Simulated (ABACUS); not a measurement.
# HfB (Fm-3m) in ABACUS: a series of runs

Runs on HfB. Level: PBE. Tasks: equation of state.

Program: ABACUS 3.10.1. These are calculated values, not measurements. Logs are shortened: lines on timing, memory, paths and dates and some standing lists are left out, and cuts for length are marked.

### Step 1. The structure

It takes space group Fm-3m (No. 225, cubic). The conventional cell has a = 4.620 Å, b = 4.620 Å, c = 4.620 Å, α = 90.00°, β = 90.00°, γ = 90.00°. Hf (site symmetry m-3m) has 6 B at 2.31 Å as nearest neighbours. Around B (site symmetry m-3m) lie 6 Hf at 2.31 Å.

### Step 2. Equation of state, PBE, 11.59 Å³/atom (volume scaled by 0.94)

File INPUT:

```
INPUT_PARAMETERS
suffix              HfB
calculation         scf
basis_type          lcao
pseudo_dir          ./
orbital_dir         ./
symmetry            1
dft_functional      pbe
ecutwfc             100
pseudo_rcut         10
nspin               1
nbands              12
ks_solver           genelpa
smearing_method     fd
smearing_sigma      0.00367493
scf_thr             1e-07
scf_nmax            100
mixing_type         broyden
mixing_beta         0.7
cal_force           1
cal_stress          1
out_mul             1
```

File STRU:

```
ATOMIC_SPECIES
Hf 178.4900 Hf.upf
B 10.8100 B.upf

NUMERICAL_ORBITAL
Hf_confined-atom_8au_3s2p2d1f.orb
B_confined-atom_7au_2s2p1d.orb

LATTICE_CONSTANT
1.8897261246

LATTICE_VECTORS
0.0000000000 2.2628439111 2.2628439111
2.2628439111 0.0000000000 2.2628439111
2.2628439111 2.2628439111 0.0000000000

ATOMIC_POSITIONS
Direct

Hf
0.0
1
0.5000000000 0.5000000000 0.5000000000 1 1 1

B
0.0
1
0.0000000000 0.0000000000 0.0000000000 1 1 1
```

File KPT:

```
K_POINTS
0
Gamma
10 10 10 0 0 0
```

Potentials or basis: PseudoDojo NC SR 0.4.1 PBE standard, DZP LCAO (the cutoffs set its grid).

On the command line:

```sh
$ OMP_NUM_THREADS=1 mpirun -np 4 abacus > log
```

running log:

```text
ABACUS v3.10.1

               Atomic-orbital Based Ab-initio Computation at UStc

 ------------------------------------------------------------------------------------

 READING GENERAL INFORMATION
                           global_out_dir = OUT.HfB/
                           global_in_card = INPUT
                               pseudo_dir = ./
                              orbital_dir = ./
                                    DSIZE = 4
                                    GSIZE = 1

 READING UNITCELL INFORMATION
                                    ntype = 2
                  lattice constant (Bohr) = 1.88973
              lattice constant (Angstrom) = 1

 READING ATOM TYPE 1
                               atom label = Hf
                      L=0, number of zeta = 3
                      L=1, number of zeta = 2
                      L=2, number of zeta = 2
                      L=3, number of zeta = 1
             number of atom for this type = 1

 READING ATOM TYPE 2
                               atom label = B
                      L=0, number of zeta = 2
                      L=1, number of zeta = 2
                      L=2, number of zeta = 1
             number of atom for this type = 1

                        TOTAL ATOM NUMBER = 2
DIRECT COORDINATES
    atom                   x                   y                   z     mag                  vx                  vy                  vz
taud_Hf1            0.5000000000        0.5000000000        0.5000000000  0.0000        0.0000000000        0.0000000000        0.0000000000
taud_B1            0.0000000000        0.0000000000        0.0000000000  0.0000        0.0000000000        0.0000000000        0.0000000000

                          Volume (Bohr^3) = 156.383
                             Volume (A^3) = 23.1736

 Lattice vectors: (Cartesian coordinate: in unit of a_0)
                   +0            +2.26284            +2.26284
             +2.26284                  +0            +2.26284
             +2.26284            +2.26284                  +0
 Reciprocal vectors: (Cartesian coordinate: in unit of 2 pi/a_0)
            -0.220961           +0.220961           +0.220961
            +0.220961           -0.220961           +0.220961
            +0.220961           +0.220961           -0.220961
 The esolver type has been set to : ksdft_lcao

                PAO radial cut off (Bohr) = 10

 Read in pseudopotential file is Hf.upf
                     pseudopotential type = NC
          exchange-correlation functional = PBE
                 nonlocal core correction = 1
                        valence electrons = 12
                                     lmax = 3
                           number of zeta = 4
                     number of projectors = 8
[... 201 lines left out ...]
                                BoxNumber = [ 11, 11, 11 ]

 SETUP EXTENDED REAL SPACE GRID FOR GRID INTEGRATION
                          real space grid = [ 40, 40, 40 ]
                 big cell numbers in grid = [ 8, 8, 8 ]
             meshcell numbers in big cell = [ 5, 5, 5 ]
                        extended fft grid = [ 13, 13, 13 ]
                dimension of extened grid = [ 35, 35, 35 ]
                            UnitCellTotal = 125
              Atom number in sub-FFT-grid = 2
    Local orbitals number in sub-FFT-grid = 39
                                ParaV.nnr = 44836
                                 init_chg = atomic

 LCAO ALGORITHM --------------- ION=   1  ELEC=   1--------------------------------

 Density error is 0.102314526341
----------------------------------------------------------
     Energy           Rydberg                 eV
----------------------------------------------------------
 E_KohnSham     -118.6533863651      -1614.3621415614
 E_Harris       -119.9379456510      -1631.8394672679
 E_Fermi        1.1414563147         15.5303098981
----------------------------------------------------------
[... 69 lines left out ...]
 Density error is 2.31623138303e-08
----------------------------------------------------------
     Energy           Rydberg                 eV
----------------------------------------------------------
 E_KohnSham     -118.7116559605      -1615.1549400780
 E_KS(sigma->0) -118.7113449387      -1615.1507084096
 E_Harris       -118.7116560318      -1615.1549410480
 E_band         -5.2031996533        -70.7931631163
 E_one_elec     -8.8096360901        -119.8612481316
 E_Hartree      12.5934982480        171.3433339259
 E_xc           -31.2979424339       -425.8303527767
 E_Ewald        -91.1969536410       -1240.7982097589
 E_entropy(-TS) -0.0006220436        -0.0084633368
 E_descf        0.0000000000         0.0000000000
 E_exx          0.0000000000         0.0000000000
 E_Fermi        1.1668259071         15.8754809105
----------------------------------------------------------

 charge density convergence is achieved
 final etot is -1615.1549401 eV
 EFERMI = 15.875480911 eV

 STATE ENERGY(eV) AND OCCUPATIONS    NSPIN == 1
 1/47 kpoint (Cartesian) = 0.0000 0.0000 0.0000 (671 pws)
       1       -43.5896     0.00200000
       2       -12.0892     0.00200000
       3       -12.0892     0.00200000
       4       -12.0892     0.00200000
       5        6.13420     0.00200000
       6        18.1511    3.42897e-23
       7        18.1511    3.42897e-23
       8        18.1511    3.42897e-23
       9        20.0707    7.28096e-40
      10        20.0707    7.28096e-40
      11        20.0707    7.28096e-40
      12        20.3539    2.52115e-42
[... 57 lines left out ...]
 6/47 kpoint (Cartesian) = 0.11048 0.11048 0.11048 (666 pws)
       1       -43.5283     0.00800000
       2       -13.0034     0.00800000
       3       -12.1853     0.00800000
       4       -12.1853     0.00800000
       5        10.6658     0.00800000
       6        12.0999     0.00800000
       7        14.3712     0.00800000
       8        14.3712     0.00800000
       9        22.8702    1.40411e-63
      10        22.8702    1.40411e-63
      11        24.0654    5.83649e-74
      12        24.7691    4.51189e-80

[... levels at 41 further k points ...]

 correction force for each atom along direction 1 is 4.76248e-15
 correction force for each atom along direction 2 is 6.28379e-15
 correction force for each atom along direction 3 is 1.02205e-14
------------------------------------------------------------------------------------------
 TOTAL-FORCE (eV/Angstrom)
------------------------------------------------------------------------------------------
                       Hf1         0.0000000000         0.0000000000         0.0000000000
                        B1         0.0000000000         0.0000000000         0.0000000000
------------------------------------------------------------------------------------------

----------------------------------------------------------------
 TOTAL-STRESS (KBAR)
----------------------------------------------------------------
       509.4516837428        -0.0000000000         0.0000000000
        -0.0000000000       509.4516837428         0.0000000000
        -0.0000000000         0.0000000000       509.4516837428
----------------------------------------------------------------
 TOTAL-PRESSURE: 509.451684 KBAR

 --------------------------------------------
 !FINAL_ETOT_IS -1615.1549400780179440 eV
 --------------------------------------------
```

stdout:

```text
ABACUS v3.10.1

               Atomic-orbital Based Ab-initio Computation at UStc

%%%%%%%%%%%%%%%%%%%%%%%%%%%%%%%%%%%%%%%%%%%%%%%%%%%%%%%%%%%%%%%%%%%%%%%%%%%%%%%%%%%%%%%%%%%%%%%%%%%%%%%%%
 Warning: the number of valence electrons in pseudopotential > 4 for Hf: [Xe] 4f14 5d2 6s2
[... 34 lines left out ...]
 TOTAL-STRESS (KBAR)
----------------------------------------------------------------
       509.4516837428        -0.0000000000         0.0000000000
        -0.0000000000       509.4516837428         0.0000000000
        -0.0000000000         0.0000000000       509.4516837428
----------------------------------------------------------------
 TOTAL-PRESSURE: 509.451684 KBAR
```

mulliken.txt:

```text
 0
CALCULATE THE MULLIkEN ANALYSIS FOR EACH ATOM
 Total charge:	15
Decomposed Mulliken populations
[... 55 lines left out ...]
px                                     1             -0.0200
py                                     1              0.0001
SUM OVER M                                           -0.0689
SUM OVER M+Zeta                                       1.9216

dz^2                                   0              0.0405
dxz                                    0              0.0151
dyz                                    0              0.0422
dx^2-y^2                               0              0.0236
dxy                                    0              0.1062
SUM OVER M                                            0.2276
SUM OVER M+Zeta                                       0.2276

SUM OVER M+Zeta+L                                     3.8481

Total Charge on atom:                  B              3.8481
```

It took 8 s on 4 MPI ranks of AMD EPYC 7B13 (Zen 3), shared host; peak memory 0.48 GiB.

Results:

```
Free energy            : -1615.1549 eV
Pressure               : 50.9 GPa
Band gap on the k mesh : none (metal or under the smearing width)
Mulliken charges       : Hf +0.85; B -0.85 e
```

Caveat: the atomic orbitals were generated for these runs and aren't a published set; Mulliken charges move with the basis; the basis of atomic orbitals isn't converged, which shifts pressures, moduli and gaps.

### Step 3. Equation of state, PBE, 11.83 Å³/atom (volume scaled by 0.96)

INPUT is that of step 2.

STRU, as its differences from that of step 2:

```diff
@@ -12,5 +12,5 @@
 LATTICE_VECTORS
-0.0000000000 2.2628439111 2.2628439111
-2.2628439111 0.0000000000 2.2628439111
-2.2628439111 2.2628439111 0.0000000000
+0.0000000000 2.2787799567 2.2787799567
+2.2787799567 0.0000000000 2.2787799567
+2.2787799567 2.2787799567 0.0000000000
```

KPT is that of step 2.

Potentials or basis: PseudoDojo NC SR 0.4.1 PBE standard, DZP LCAO (the cutoffs set its grid).

On the command line:

```sh
$ OMP_NUM_THREADS=1 mpirun -np 4 abacus > log
```

Wall time 7.2 s (4 MPI ranks of AMD EPYC 7B13 (Zen 3), shared host); peak memory 0.44 GiB.

It converged, with:

```yaml
Free_energy: -1615.3007 eV
Pressure: 43.9 GPa
Band_gap_on_the_k_mesh: none (metal or under the smearing width)
Mulliken_charges: Hf +0.84; B -0.84 e
```

Caveat: the atomic orbitals were generated for these runs and aren't a published set; Mulliken charges move with the basis; the basis of atomic orbitals isn't converged, which shifts pressures, moduli and gaps.

### Step 4. Equation of state, PBE, 12.08 Å³/atom (volume scaled by 0.98)

INPUT is that of step 3.

STRU, as its differences from that of step 3:

```diff
@@ -12,5 +12,5 @@
 LATTICE_VECTORS
-0.0000000000 2.2787799567 2.2787799567
-2.2787799567 0.0000000000 2.2787799567
-2.2787799567 2.2787799567 0.0000000000
+0.0000000000 2.2944961772 2.2944961772
+2.2944961772 0.0000000000 2.2944961772
+2.2944961772 2.2944961772 0.0000000000
```

KPT is that of step 3.

On the command line:

```sh
$ OMP_NUM_THREADS=1 mpirun -np 4 abacus > log
```

Run time: 7.1 s. Hardware: 4 MPI ranks of AMD EPYC 7B13 (Zen 3), shared host; peak memory 0.44 GiB.

It converged, with:

- Free energy: -1615.4257 eV
- Pressure: 37.4 GPa
- Band gap on the k mesh: none (metal or under the smearing width)
- Mulliken charges: Hf +0.82; B -0.82 e

Caveat: the atomic orbitals were generated for these runs and aren't a published set; Mulliken charges move with the basis; the basis of atomic orbitals isn't converged, which shifts pressures, moduli and gaps.

### Step 5. Equation of state, PBE, 12.33 Å³/atom

INPUT is that of step 4.

STRU, as its differences from that of step 4:

```diff
@@ -12,5 +12,5 @@
 LATTICE_VECTORS
-0.0000000000 2.2944961772 2.2944961772
-2.2944961772 0.0000000000 2.2944961772
-2.2944961772 2.2944961772 0.0000000000
+0.0000000000 2.3100000000 2.3100000000
+2.3100000000 0.0000000000 2.3100000000
+2.3100000000 2.3100000000 0.0000000000
```

KPT is that of step 4.

On the command line:

```sh
$ OMP_NUM_THREADS=1 mpirun -np 4 abacus > log
```

It took 6.8 s on 4 MPI ranks of AMD EPYC 7B13 (Zen 3), shared host; peak memory 0.44 GiB.

It converged, with:

* Free energy: -1615.5317 eV
* Pressure: 31.5 GPa
* Band gap on the k mesh: none (metal or under the smearing width)
* Mulliken charges: Hf +0.81; B -0.81 e

Caveat: the atomic orbitals were generated for these runs and aren't a published set; Mulliken charges move with the basis; the basis of atomic orbitals isn't converged, which shifts pressures, moduli and gaps.

### Step 6. Equation of state, PBE, 12.57 Å³/atom (volume scaled by 1.02)

INPUT is that of step 5.

STRU, as its differences from that of step 5:

```diff
@@ -12,5 +12,5 @@
 LATTICE_VECTORS
-0.0000000000 2.3100000000 2.3100000000
-2.3100000000 0.0000000000 2.3100000000
-2.3100000000 2.3100000000 0.0000000000
+0.0000000000 2.3252984591 2.3252984591
+2.3252984591 0.0000000000 2.3252984591
+2.3252984591 2.3252984591 0.0000000000
```

KPT is that of step 5.

Potentials or basis: PseudoDojo NC SR 0.4.1 PBE standard, DZP LCAO (the cutoffs set its grid).

On the command line:

```sh
$ OMP_NUM_THREADS=1 mpirun -np 4 abacus > log
```

Wall time 6.6 s (4 MPI ranks of AMD EPYC 7B13 (Zen 3), shared host); peak memory 0.44 GiB.

Results (log left out):

* Free energy: -1615.6204 eV
* Pressure: 26.2 GPa
* Band gap on the k mesh: none (metal or under the smearing width)
* Mulliken charges: Hf +0.80; B -0.80 e

Caveat: the atomic orbitals were generated for these runs and aren't a published set; Mulliken charges move with the basis; the basis of atomic orbitals isn't converged, which shifts pressures, moduli and gaps.

### Step 7. Equation of state, PBE, 12.82 Å³/atom (volume scaled by 1.04)

INPUT is that of step 6.

STRU, as its differences from that of step 6:

```diff
@@ -12,5 +12,5 @@
 LATTICE_VECTORS
-0.0000000000 2.3252984591 2.3252984591
-2.3252984591 0.0000000000 2.3252984591
-2.3252984591 2.3252984591 0.0000000000
+0.0000000000 2.3403982228 2.3403982228
+2.3403982228 0.0000000000 2.3403982228
+2.3403982228 2.3403982228 0.0000000000
```

KPT is that of step 6.

On the command line:

```sh
$ OMP_NUM_THREADS=1 mpirun -np 4 abacus > log
```

Run time: 6.7 s. Hardware: 4 MPI ranks of AMD EPYC 7B13 (Zen 3), shared host; peak memory 0.44 GiB.

The run converged. Its results:

```
Free energy            : -1615.6931 eV
Pressure               : 21.2 GPa
Band gap on the k mesh : none (metal or under the smearing width)
Mulliken charges       : Hf +0.79; B -0.79 e
```

Caveat: the atomic orbitals were generated for these runs and aren't a published set; Mulliken charges move with the basis; the basis of atomic orbitals isn't converged, which shifts pressures, moduli and gaps.

### Step 8. Equation of state, PBE, 13.07 Å³/atom (volume scaled by 1.06)

INPUT is that of step 7.

STRU, as its differences from that of step 7:

```diff
@@ -12,5 +12,5 @@
 LATTICE_VECTORS
-0.0000000000 2.3403982228 2.3403982228
-2.3403982228 0.0000000000 2.3403982228
-2.3403982228 2.3403982228 0.0000000000
+0.0000000000 2.3553056198 2.3553056198
+2.3553056198 0.0000000000 2.3553056198
+2.3553056198 2.3553056198 0.0000000000
```

KPT is that of step 7.

On the command line:

```sh
$ OMP_NUM_THREADS=1 mpirun -np 4 abacus > log
```

It took 8.7 s on 4 MPI ranks of AMD EPYC 7B13 (Zen 3), shared host; peak memory 0.44 GiB.

It converged, with:

* Free energy: -1615.7514 eV
* Pressure: 16.7 GPa
* Band gap on the k mesh: none (metal or under the smearing width)
* Mulliken charges: Hf +0.78; B -0.78 e

Caveat: the atomic orbitals were generated for these runs and aren't a published set; Mulliken charges move with the basis; the basis of atomic orbitals isn't converged, which shifts pressures, moduli and gaps.

### Step 9. Equation of state, PBE

Potentials or basis: PseudoDojo NC SR 0.4.1 PBE standard, DZP LCAO (the cutoffs set its grid).

No new run: the results of the series are fitted here.

What came out:

| Quantity | Value |
| --- | --- |
| Equilibrium volume | 14.22 Å³/atom (rough: see the caveat) |
| Bulk modulus | 168 GPa (rough) |

Energy against volume, from the lowest point:
```csv
volume (Å³/atom),energy (meV/atom)
11.587,298.23
11.833,225.36
12.080,162.86
12.326,109.84
12.573,65.50
12.819,29.12
13.066,0.00
```

Caveat: the atomic orbitals were generated for these runs and aren't a published set; the minimum lies near or beyond the end of the volumes run; the basis of atomic orbitals isn't converged, which shifts pressures, moduli and gaps. Spin-orbit coupling is left out, which matters for the levels of Hf.
